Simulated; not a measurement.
# Ti8C5: one candidate structure, part 3 of 3

Aim: relax Ti8C5 from this start, structure listed in a database for this formula (R-3m, No. 166), and see where it ends.

DFT r2SCAN, scalar-relativistic, plane waves, PAW. The steps go on from the part before.

### Step 4. Changed: xc_grid 3, mp_grid.grid [8, 8, 8], lower_state_search standard

Input file input.yaml:

```yaml
crystal:
  lattice:
    - [3.0605573283, 1.7670135973, 4.9503820526]
    - [-3.0605573283, 1.7670135973, 4.9503820526]
    - [0.0, -3.5340271947, 4.9503820526]
  atoms:
    - { symbol: Ti, position: [0.2497294269, 0.7636162244, 0.2497294269] }
    - { symbol: Ti, position: [0.2497294269, 0.2497294269, 0.7636162244] }
    - { symbol: Ti, position: [0.7636162244, 0.2497294269, 0.2497294269] }
    - { symbol: Ti, position: [0.2363837756, 0.7502705731, 0.7502705731] }
    - { symbol: Ti, position: [0.7502705731, 0.2363837756, 0.7502705731] }
    - { symbol: Ti, position: [0.7502705731, 0.7502705731, 0.2363837756] }
    - { symbol: Ti, position: [0.2441864501, 0.2441864501, 0.2441864501] }
    - { symbol: Ti, position: [0.7558135499, 0.7558135499, 0.7558135499] }
    - { symbol: C, position: [0.0, 0.0, 0.5] }
    - { symbol: C, position: [0.5, 0.0, 0.0] }
    - { symbol: C, position: [0.0, 0.5, 0.0] }
    - { symbol: C, position: [0.5, 0.5, 0.5] }
    - { symbol: C, position: [0.0, 0.0, 0.0] }
basis:
  ecutwfc: 500
  xc_grid: 3
kpoints:
  mp_grid: { grid: [8, 8, 8] }
hamiltonian:
  xc: r2scan
scf:
  occupations: { method: gaussian, width: 0.1 }
  lower_state_search: standard
output:
  forces: true
  eigenvalues: true
  stress: true
```

Started as:

```console
> dft run input.yaml --threads 1 --pin off --max-ram 2560MiB --backend cpu --events-out ev --progress --plain --runs-dir out
```

Standard output (excerpt; [...] marks lines left out):

```text
Warning: RAYON_NUM_THREADS=1 ignored (pool sized by the plan → 1); use --threads N
[...]
Pseudopotentials: kind: paw
Pseudopotential: Ti, paw, valence charge 12, recommended cutoff 500 eV (meta_gga), Ti.paw
Pseudopotential: C, paw, valence charge 4, recommended cutoff 500 eV (meta_gga), C.paw
Functional definition: r2SCAN
[...]
Crystal: 13 atoms, lattice volume = 160.631 Å³
[...]
  atom   5  Ti    -0.00319801     0.00184637    -0.00358528
  atom   6  Ti     0.00000000    -0.00369274    -0.00358528
  atom   7  Ti    -0.00000000     0.00000000    -0.01402124
  atom   8  Ti     0.00000000    -0.00000000     0.01402124
[...]
--- Stress (GPa, compression-positive) ---
       -0.005384       0.000000       0.000000
        0.000000      -0.005384      -0.000000
        0.000000      -0.000000       0.010935
  P = ⅓ Tr σ = 0.0001 GPa (0.001 kbar)
--- Band table (eV; the first three rows and the last of 65) ---
[...]
```

Wall time 3 min (1 thread of AMD EPYC 7R43 (Zen 3), shared host); peak memory 1.1 GiB.

```
    run     ending  energy change  pressure (GPa)  gap (eV)  force (eV/Å)  cycles     time
 step 3  converged              0             0.0      0.00          0.00       -  6.6 min
variant  converged   0.0 meV/atom             0.0      0.00          0.01       9    3 min
```

Changing the numerical grids, k-point mesh and search for lower states hardly moves the energy: 0.0 meV/atom.

### Step 5. Results

The summary covers parts 1 to 3. Changes of volume or cell count from the first structure of part 1.

Formation energies count from the elements, computed with the same settings in runs not shown here.

```
                          quantity                                                                        value
               cell (conventional)  a = 6.121 Å, b = 6.121 Å, c = 14.851 Å, α = 90.00°, β = 90.00°, γ = 120.00°
                       space group                                                               R-3m (No. 166)
                            volume                                                                12.36 Å³/atom
                   gap on the mesh                                                                 none (metal)
formation energy from the elements                                                               -0.858 eV/atom
```

What this shows: The space group stayed R-3m, and from the first guess the volume went from 12.38 to 12.36 Å³/atom. With -0.86 eV/atom it lies under the elements, which doesn't yet make it stable against other compounds of them.
